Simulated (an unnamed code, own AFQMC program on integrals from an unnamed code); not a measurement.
# WCl (doublet): AFQMC on the coupled-cluster ladder at distance W1–Cl2 = 2.244 Å, def2-SVP

How near does AFQMC come to the top of the ladder for WCl (doublet)?

The runs use the unnamed code, Gaussian basis, and an in-house AFQMC program on its integrals; all values are calculated; def2-SVP, frozen cores.

The runs, in order: PBE (unrestricted); r2SCAN (unrestricted); PBE0 (unrestricted); B3LYP (unrestricted); wB97M-V (unrestricted); B2PLYP (unrestricted); CCSD(T) on UHF; Phaseless AFQMC, single-determinant trial on UHF; CCSD(T) on ROHF; Phaseless AFQMC, CISD trial on ROHF; Phaseless AFQMC, single-determinant trial on ROHF.

30 further runs of the same task are left out: 3 for a known fault of the program, 17 that didn't finish, 10 set aside as unsound or not needed. Runs told in other sessions of the task aren't counted.

**1. What is computed**

The geometry derives from a PBE0/def2-TZVP stationary point (not a proven minimum). One bond is set to the value named and the two fragments are kept rigid. No spin-orbit coupling is included. Elements past krypton take def2 core potentials.

2 atoms, charge 0, spin multiplicity 2.

Atoms are counted from 1 here; the program's logs count them from 0.

Bond lengths: W1–Cl2 2.244 Å.

**2. PBE (unrestricted)**

in.yaml

```yaml
crystal:
  periodic: [false, false, false]
  atoms:
    - {symbol: W, position_ang: [0.000000, 0.000000, 0.000000]}
    - {symbol: Cl, position_ang: [0.000000, 0.000000, 2.243923]}
basis:
  gaussian: {orbitals: def2-SVP}
magnetization: {spin_polarized: true, initial_magnetization: 1}
hamiltonian: {xc: {name: PBE}}
output: {orbitals: {seedname: orbitals}}
```

On the command line:

```
$ dft run in.yaml --threads 1 --pin off --events-out ev --progress --plain --max-ram 1382MiB
```

The log of the run:

```text
Functional definition: PBE
  name "PBE"
  cite "Perdew, Burke & Ernzerhof, Phys. Rev. Lett. 77, 3865 (1996) doi:10.1103/PhysRevLett.77.3865"
  parent pbe
  parameter kappa = 0.804
  parameter beta = 0.06672455060314922
  exchange = pbe_x(kappa = kappa, mu = beta*pi^2/3)
  correlation = pbe_c(beta = beta)
502 factors; their error is unknown
mean field evaluation 1: about -14334.1043 eV, gradient 1.5e1 eV
mean field evaluation 2: about -14322.7951 eV, gradient 3.9e1 eV
mean field evaluation 4: about -14334.6804 eV, gradient 1.2e1 eV
mean field evaluation 8: about -14336.5357 eV, gradient 1.9e0 eV
mean field evaluation 16: about -14336.5216 eV, gradient 2.6e-3 eV
mean field evaluation 32: about -14336.8006 eV, gradient 5.4e-2 eV
mean field evaluation 64: about -14335.4940 eV, gradient 1.7e0 eV
mean field evaluation 96: about -14336.0214 eV, gradient 5.5e0 eV
mean field evaluation 128: about -14336.7818 eV, gradient 5.4e-4 eV
mean field evaluation 160: about -14336.3476 eV, gradient 2.9e0 eV
mean field evaluation 192: about -14336.5432 eV, gradient 3.6e-1 eV
mean field -14336.79773559 eV, -526.8675989524 hartree, gradient 7.6e-6 eV, S^2 2.391041; 8 other end points of the search recorded, 0 dependent functions left out
reference -14336.79776871 eV, -526.8676001695 hartree; 16, 15 occupied and 34, 35 virtual orbitals, 502 factors
Total energy: -14336.79776871 eV, -526.8676001695 hartree
```

Wall time 24 s (1 thread of Intel Xeon Platinum 8259CL at 2.50GHz (Skylake/Cascade Lake), shared host).

From the report: ⟨S²⟩ of the determinant 2.391 (pure doublet: 0.75). The determinant of PBE (⟨S²⟩ 2.39) is far from a pure spin state, so its energy mixes those of several spin states; that is harmless only where they are near-degenerate.

**3. r2SCAN (unrestricted)**

in.yaml, as its differences from that of step 2:

```diff
@@ -8,3 +8,2 @@
 magnetization: {spin_polarized: true, initial_magnetization: 1}
-hamiltonian: {xc: {name: PBE}}
-output: {orbitals: {seedname: orbitals}}
+hamiltonian: {xc: {name: r2SCAN}}
```

Same command.

The log of the run, cut to the lines that bear on the results:

```text
Functional definition: r2SCAN
  name "r2SCAN"
  cite "Furness, Kaplan, Ning, Perdew & Sun, J. Phys. Chem. Lett. 11, 8208 (2020) doi:10.1021/acs.jpclett.0c02405"
  cite "Furness, Kaplan, Ning, Perdew & Sun, J. Phys. Chem. Lett. 11, 9248 (2020) doi:10.1021/acs.jpclett.0c03077"
  parent r2scan
[...]
502 factors; their error is unknown
[...]
mean field -14341.30870388 eV, -527.0333739795 hartree, gradient 3.3e-6 eV, S^2 2.509714; 9 other end points of the search recorded, 0 dependent functions left out
reference -14341.30872435 eV, -527.0333747317 hartree; 16, 15 occupied and 34, 35 virtual orbitals, 502 factors
Total energy: -14341.30872435 eV, -527.0333747317 hartree
```

Run time: 60 s. Hardware: 1 thread of Intel Xeon Platinum 8259CL at 2.50GHz (Skylake/Cascade Lake), shared host.

From the report: ⟨S²⟩ of the determinant 2.510 (pure doublet: 0.75). The determinant of r2SCAN (⟨S²⟩ 2.51) is far from a pure spin state, so its energy mixes those of several spin states; that is harmless only where they are near-degenerate.

**4. PBE0 (unrestricted)**

in.yaml, as its differences from that of step 3:

```diff
@@ -8,2 +8,3 @@
 magnetization: {spin_polarized: true, initial_magnetization: 1}
-hamiltonian: {xc: {name: r2SCAN}}
+hamiltonian: {xc: {name: PBE0}}
+output: {orbitals: {seedname: orbitals}}
```

Launched as before.

The log of the run, cut to the lines that bear on the results:

```text
Functional definition: PBE0
  name "PBE0"
  cite "Adamo & Barone, J. Chem. Phys. 110, 6158 (1999) doi:10.1063/1.478522"
  cite "Perdew, Burke & Ernzerhof, Phys. Rev. Lett. 77, 3865 (1996) doi:10.1103/PhysRevLett.77.3865"
  parent pbe
[...]
475 factors; integrals over basis functions are off by at most 1.2e-3 eV
[...]
mean field -14336.54039152 eV, -526.8581417324 hartree, gradient 9.4e-7 eV, S^2 2.551384; 26 other end points of the search recorded, 0 dependent functions left out
reference -14336.54041661 eV, -526.8581426542 hartree; 16, 15 occupied and 34, 35 virtual orbitals, 475 factors
Total energy: -14336.54041661 eV, -526.8581426542 hartree
```

Run time: 43 s. Hardware: 1 thread of Intel Xeon Platinum 8259CL at 2.50GHz (Skylake/Cascade Lake), shared host.

From the report: ⟨S²⟩ of the determinant 2.551 (pure doublet: 0.75). The determinant of PBE0 (⟨S²⟩ 2.55) is far from a pure spin state, so its energy mixes those of several spin states; that is harmless only where they are near-degenerate.

**5. B3LYP (unrestricted)**

in.yaml, as its differences from that of step 4:

```diff
@@ -8,3 +8,2 @@
 magnetization: {spin_polarized: true, initial_magnetization: 1}
-hamiltonian: {xc: {name: PBE0}}
-output: {orbitals: {seedname: orbitals}}
+hamiltonian: {xc: {name: B3LYP}}
```

The command is unchanged.

The log of the run, cut to the lines that bear on the results:

```text
Functional definition: B3LYP
  name "B3LYP"
  cite "Stephens, Devlin, Chabalowski & Frisch, J. Phys. Chem. 98, 11623 (1994) doi:10.1021/j100096a001"
  cite "Becke, Phys. Rev. A 38, 3098 (1988) doi:10.1103/PhysRevA.38.3098"
  cite "Lee, Yang & Parr, Phys. Rev. B 37, 785 (1988) doi:10.1103/PhysRevB.37.785"
  cite "Vosko, Wilk & Nusair, Can. J. Phys. 58, 1200 (1980) doi:10.1139/p80-159"
[...]
475 factors; integrals over basis functions are off by at most 1.2e-3 eV
[...]
mean field -14342.02676371 eV, -527.0597621915 hartree, gradient 2.2e-6 eV, S^2 2.325042; 16 other end points of the search recorded, 0 dependent functions left out
reference -14342.02694171 eV, -527.0597687328 hartree; 16, 15 occupied and 34, 35 virtual orbitals, 475 factors
Total energy: -14342.02694171 eV, -527.0597687328 hartree
```

Wall time 40 s (1 thread of Intel Xeon Platinum 8259CL at 2.50GHz (Skylake/Cascade Lake), shared host).

From the report: ⟨S²⟩ of the determinant 2.325 (pure doublet: 0.75). The determinant of B3LYP (⟨S²⟩ 2.33) is far from a pure spin state, so its energy mixes those of several spin states; that is harmless only where they are near-degenerate.

**6. wB97M-V (unrestricted)**

in.yaml, as its differences from that of step 5:

```diff
@@ -8,2 +8,3 @@
 magnetization: {spin_polarized: true, initial_magnetization: 1}
-hamiltonian: {xc: {name: B3LYP}}
+hamiltonian: {xc: {name: wB97M-V}}
+output: {orbitals: {seedname: orbitals}}
```

Same command.

The log of the run, cut to the lines that bear on the results:

```text
Functional definition: wB97M-V
  name "wB97M-V"
  cite "Mardirossian & Head-Gordon, J. Chem. Phys. 144, 214110 (2016) doi:10.1063/1.4952647"
  cite "Becke, J. Chem. Phys. 107, 8554 (1997) doi:10.1063/1.475007"
  cite "Vydrov & Van Voorhis, J. Chem. Phys. 133, 244103 (2010) doi:10.1063/1.3521275"
  # Of w^i u^j: cxij and so on, Table III.
[...]
  gx(w, u) = 1 - cx + cx01*u + cx10*w
  gss(w, u) = css00 + css04*u^4 + css10*w + css20*w^2 + css43*w^4*u^3
  gos(w, u) = cos00 + cos10*w + (cos20 + cos21*u)*w^2 + (cos60 + cos61*u)*w^6
[...]
      + integral(e_c_pw_mod_opposite_spin*gos(b97_w_opposite, b97_u_opposite)) + vv10(b, c)
475 factors; integrals over basis functions are off by at most 1.2e-3 eV
107 factors; integrals over basis functions are off by at most 8.8e-4 eV
[...]
mean field -14337.78521611 eV, -526.9038881923 hartree, gradient 2.0e-6 eV, S^2 2.352958; 21 other end points of the search recorded, 0 dependent functions left out
reference -14337.78525401 eV, -526.9038895851 hartree; 16, 15 occupied and 34, 35 virtual orbitals, 475 factors
Total energy: -14337.78525401 eV, -526.9038895851 hartree
```

It took 2.8 min on 1 thread of Intel Xeon Platinum 8259CL at 2.50GHz (Skylake/Cascade Lake), shared host; peak memory 0.29 GiB.

From the report: ⟨S²⟩ of the determinant 2.353 (pure doublet: 0.75). The determinant of wB97M-V (⟨S²⟩ 2.35) is far from a pure spin state, so its energy mixes those of several spin states; that is harmless only where they are near-degenerate.

**7. B2PLYP (unrestricted)**

in.yaml, as its differences from that of step 6:

```diff
@@ -8,3 +8,3 @@
 magnetization: {spin_polarized: true, initial_magnetization: 1}
-hamiltonian: {xc: {name: wB97M-V}}
-output: {orbitals: {seedname: orbitals}}
+hamiltonian: {xc: {name: B2PLYP}}
+correlation: {electrons: outside_noble_gas}
```

The command is unchanged.

The log of the run, cut to the lines that bear on the results:

```text
Functional definition: B2PLYP
  name "B2PLYP"
  cite "Grimme, J. Chem. Phys. 124, 034108 (2006) doi:10.1063/1.2148954"
  cite "Becke, Phys. Rev. A 38, 3098 (1988) doi:10.1103/PhysRevA.38.3098"
  cite "Lee, Yang & Parr, Phys. Rev. B 37, 785 (1988) doi:10.1103/PhysRevB.37.785"
[...]
475 factors; integrals over basis functions are off by at most 1.2e-3 eV
[...]
mean field -14329.19135193 eV, -526.5880695085 hartree, gradient 4.1e-6 eV, S^2 2.456520; 12 other end points of the search recorded, 0 dependent functions left out
9 core orbitals not correlated: weight in the atoms' cores, before any rotation towards them, 0.999 or more for the frozen orbitals, at most 0.001 for the correlated occupied ones
reference -14329.19146399 eV, -526.5880736270 hartree; 7, 6 occupied and 34, 35 virtual orbitals, 475 factors
second order -7.63060927 eV of doubles, -0.00000000 eV of singles
Total energy: -14331.25172850 eV, -526.6637869510 hartree
```

Run time: 41 s. Hardware: 1 thread of Intel Xeon Platinum 8259CL at 2.50GHz (Skylake/Cascade Lake), shared host.

From the report: ⟨S²⟩ of the determinant 2.457 (pure doublet: 0.75). The determinant of B2PLYP (⟨S²⟩ 2.46) is far from a pure spin state, so its energy mixes those of several spin states; that is harmless only where they are near-degenerate.

**8. CCSD(T) on UHF**

in.yaml, as its differences from that of step 7:

```diff
@@ -8,3 +8,2 @@
 magnetization: {spin_polarized: true, initial_magnetization: 1}
-hamiltonian: {xc: {name: B2PLYP}}
-correlation: {electrons: outside_noble_gas}
+correlation: {method: ccsd_t, electrons: outside_noble_gas, hamiltonian_folder: ham}
```

Launched as before.

The log of the run, cut to the lines that bear on the results:

```text
Functional definition: HF
  name "HF"
  cite "Fock, Z. Phys. 61, 126 (1930) doi:10.1007/BF01340294"
  parent pbe
[...]
475 factors; integrals over basis functions are off by at most 1.2e-3 eV
[...]
mean field -14304.50756358 eV, -525.6809570179 hartree, gradient 2.0e-6 eV, S^2 2.627158; 76 other end points of the search recorded, 0 dependent functions left out
determinant -14304.50756358 eV, -525.6809570179 hartree, with singles and doubles -14311.24200533 eV, -525.9284431876 hartree
determinant -14304.50550529 eV, -525.6808813773 hartree, with singles and doubles -14311.27864296 eV, -525.9297895958 hartree
determinant -14304.39810129 eV, -525.6769343530 hartree, with singles and doubles -14311.16754088 eV, -525.9257066695 hartree
determinant -14304.25863857 eV, -525.6718091929 hartree, with singles and doubles -14310.94506226 eV, -525.9175307313 hartree
[...]
determinant -14302.20371799 eV, -525.5962922543 hartree, with singles and doubles -14309.21658419 eV, -525.8540103338 hartree
determinant -14301.79210069 eV, -525.5811655975 hartree, with singles and doubles -14309.13757070 eV, -525.8511066413 hartree
determinant -14301.16158863 eV, -525.5579947067 hartree, with no singles and doubles
9 core orbitals not correlated: weight in the atoms' cores, before any rotation towards them, 0.998 or more for the frozen orbitals, at most 0.002 for the correlated occupied ones
reference -14304.50550529 eV, -525.6808813773 hartree; 7, 6 occupied and 34, 35 virtual orbitals, 475 factors
second order -5.91345582 eV of doubles, -0.00000000 eV of singles
cycle   1  -6.28092564 eV  change   -3.7e-1 eV  update   9.2e-2
[...]
cycle  36  -7.32696740 eV  change    3.5e-6 eV  update   1.0e-6
perturbative correction -1.16541079 eV, -0.0428280567 hartree
WARN: the results are in doubt because among natural orbitals the method converges to other amplitudes
Total energy: -14312.99788348 eV, -525.9929705196 hartree
In doubt: among natural orbitals the method converges to other amplitudes
```

Wall time 4.6 min (1 thread of Intel Xeon Platinum 8259CL at 2.50GHz (Skylake/Cascade Lake), shared host).

From the report: ⟨S²⟩ of the determinant 2.610 (pure doublet: 0.75); correlation -8.4924 eV; T1 0.049; largest double amplitude 0.41. The determinant of CCSD(T) (⟨S²⟩ 2.61) is far from a pure spin state, so its energy mixes those of several spin states; high orders of coupled cluster remove much of that, low ones don't. The program marks this result as in doubt; its last lines say why.

This run also writes the integrals to the folder ham.

**9. Phaseless AFQMC, single-determinant trial on UHF**

It reads the integrals that the CCSD(T) run on this determinant wrote.

On the command line:

```
$ afqmc ham --method phaseless --trial hf --walkers 120 --populations 1 --least-time 40 --time-step 0.005 --steps-per-block 20 --equilibration-blocks 160 --max-blocks 600 --target-error 0.00129 --factor-cut 1e-05 --start spin_pure --seed 6507 --taylor-order 6
```

The log of the run:

```text
orbitals 41  electrons 7 6  factors 328 of 475
reference energy -525.68088138 Eh
CCSD correlation -0.26926096 Eh in 33 cycles, weight of the determinant in the CISD state 0.4079
energy of the start -525.664360 Eh
 block  time / (1/Eh)  mean weight  energy / Eh
     1     0.100  1.0007  -525.715280
     2     0.200  1.0010  -525.755461
     3     0.300  1.0015  -525.782191
     4     0.400  1.0023  -525.805942
     5     0.500  1.0013  -525.812831
     6     0.600  1.0018  -525.831109
     7     0.700  1.0000  -525.842232
     8     0.800  1.0015  -525.858893
     9     0.900  1.0004  -525.862392
    10     1.000  1.0025  -525.880109
    20     2.000  1.0001  -525.905298
    39     3.900  0.9995  -525.914462
    58     5.800  1.0005  -525.895515
    77     7.700  1.0000  -525.896640
    96     9.600  1.0002  -525.934103
   115    11.500  1.0003  -525.944637
   134    13.400  0.9992  -525.913395
   153    15.300  1.0004  -525.900869
   172    17.200  0.9991  -525.885054
   191    19.100  1.0022  -525.937948
   210    21.000  1.0004  -525.940276
   229    22.900  0.9981  -525.900142
   248    24.800  0.9997  -525.930914
   267    26.700  1.0006  -525.904004
   286    28.600  1.0024  -525.939923
   305    30.500  0.9970  -525.920351
   324    32.400  1.0008  -525.894670
   343    34.300  1.0009  -525.932414
   362    36.200  0.9982  -525.891524
   381    38.100  1.0002  -525.915133
   400    40.000  1.0016  -525.948998
   419    41.900  1.0013  -525.925692
   438    43.800  1.0009  -525.885796
   457    45.700  1.0014  -525.923680
   476    47.600  1.0022  -525.894328
   495    49.500  1.0006  -525.941112
   514    51.400  1.0010  -525.906220
   533    53.300  0.9976  -525.881185
   552    55.200  1.0003  -525.898760
   571    57.100  1.0009  -525.914249
   590    59.000  1.0012  -525.898767
   609    60.900  0.9986  -525.912404
   628    62.800  1.0007  -525.892642
   647    64.700  0.9991  -525.939689
   666    66.600  1.0003  -525.907792
   685    68.500  0.9987  -525.926713
   704    70.400  1.0013  -525.926938
   723    72.300  0.9977  -525.936398
   742    74.200  1.0022  -525.903045
blocks merged  error / Eh  count
     1  0.000745  600
     2  0.001002  300
     4  0.001296  150
     8  0.001605  75
    16  0.001784  37
    32  0.002082  18
    64  0.002337  9
energy -525.914304 +/- 0.002082 Eh
```

Energy -14310.8573 ± 0.0566 eV. Caveats: constraint bias not in the error; error above the target; other amplitudes.

**10. CCSD(T) on ROHF**

in.yaml, as its differences from that of step 8:

```diff
@@ -7,3 +7,3 @@
   gaussian: {orbitals: def2-SVP}
-magnetization: {spin_polarized: true, initial_magnetization: 1}
+magnetization: {spin_polarized: false, initial_magnetization: 1}
 correlation: {method: ccsd_t, electrons: outside_noble_gas, hamiltonian_folder: ham}
```

On the command line:

```
$ dft run in.yaml --threads 1 --pin off --events-out ev --progress --plain --max-ram 1382MiB
```

The log of the run, cut to the lines that bear on the results:

```text
Functional definition: HF
  name "HF"
  cite "Fock, Z. Phys. 61, 126 (1930) doi:10.1007/BF01340294"
  parent pbe
[...]
475 factors; integrals over basis functions are off by at most 1.2e-3 eV
[...]
mean field -14303.24915885 eV, -525.6347114971 hartree, gradient 2.6e-6 eV, S^2 0.750000; 37 other end points of the search recorded, 0 dependent functions left out
[...]
determinant -14303.24915885 eV, -525.6347114971 hartree, with singles and doubles -14310.33449269 eV, -525.8950927132 hartree
determinant -14303.20603792 eV, -525.6331268321 hartree, with singles and doubles -14310.32320609 eV, -525.8946779384 hartree
determinant -14303.16298931 eV, -525.6315448251 hartree, with singles and doubles -14310.29386094 eV, -525.8935995240 hartree
determinant -14303.16211147 eV, -525.6315125651 hartree, with singles and doubles -14310.29847002 eV, -525.8937689047 hartree
[...]
determinant -14302.88689794 eV, -525.6213986543 hartree, with singles and doubles -14310.09848369 eV, -525.8864195427 hartree
determinant -14302.87654856 eV, -525.6210183215 hartree, with singles and doubles -14310.14810941 eV, -525.8882432542 hartree
determinant -14302.50492455 eV, -525.6073613911 hartree, with singles and doubles -14310.00992698 eV, -525.8831651436 hartree
[...]
unrestricted determinant -14304.50756358 eV, -525.6809570179 hartree, S^2 2.6272
9 core orbitals not correlated: weight in the atoms' cores, before any rotation towards them, 0.997 or more for the frozen orbitals, at most 0.002 for the correlated occupied ones
reference -14303.16201845 eV, -525.6315091467 hartree; 7, 6 occupied and 34, 35 virtual orbitals, 475 factors
second order -6.41649321 eV of doubles, -0.01160756 eV of singles
cycle   1  -7.18628375 eV  change   -9.9e-7 eV  update   6.5e-6
perturbative correction -0.31047945 eV, -0.0114099094 hartree
Total energy: -14310.65878166 eV, -525.9070101129 hartree
```

It took 2.7 min on 1 thread of Intel Xeon Platinum 8259CL at 2.50GHz (Skylake/Cascade Lake), shared host.

From the report: correlation -7.4968 eV; T1 0.059; largest double amplitude 0.10.

This run also writes the integrals to the folder ham.

(Part 1 of 2 ends here.)
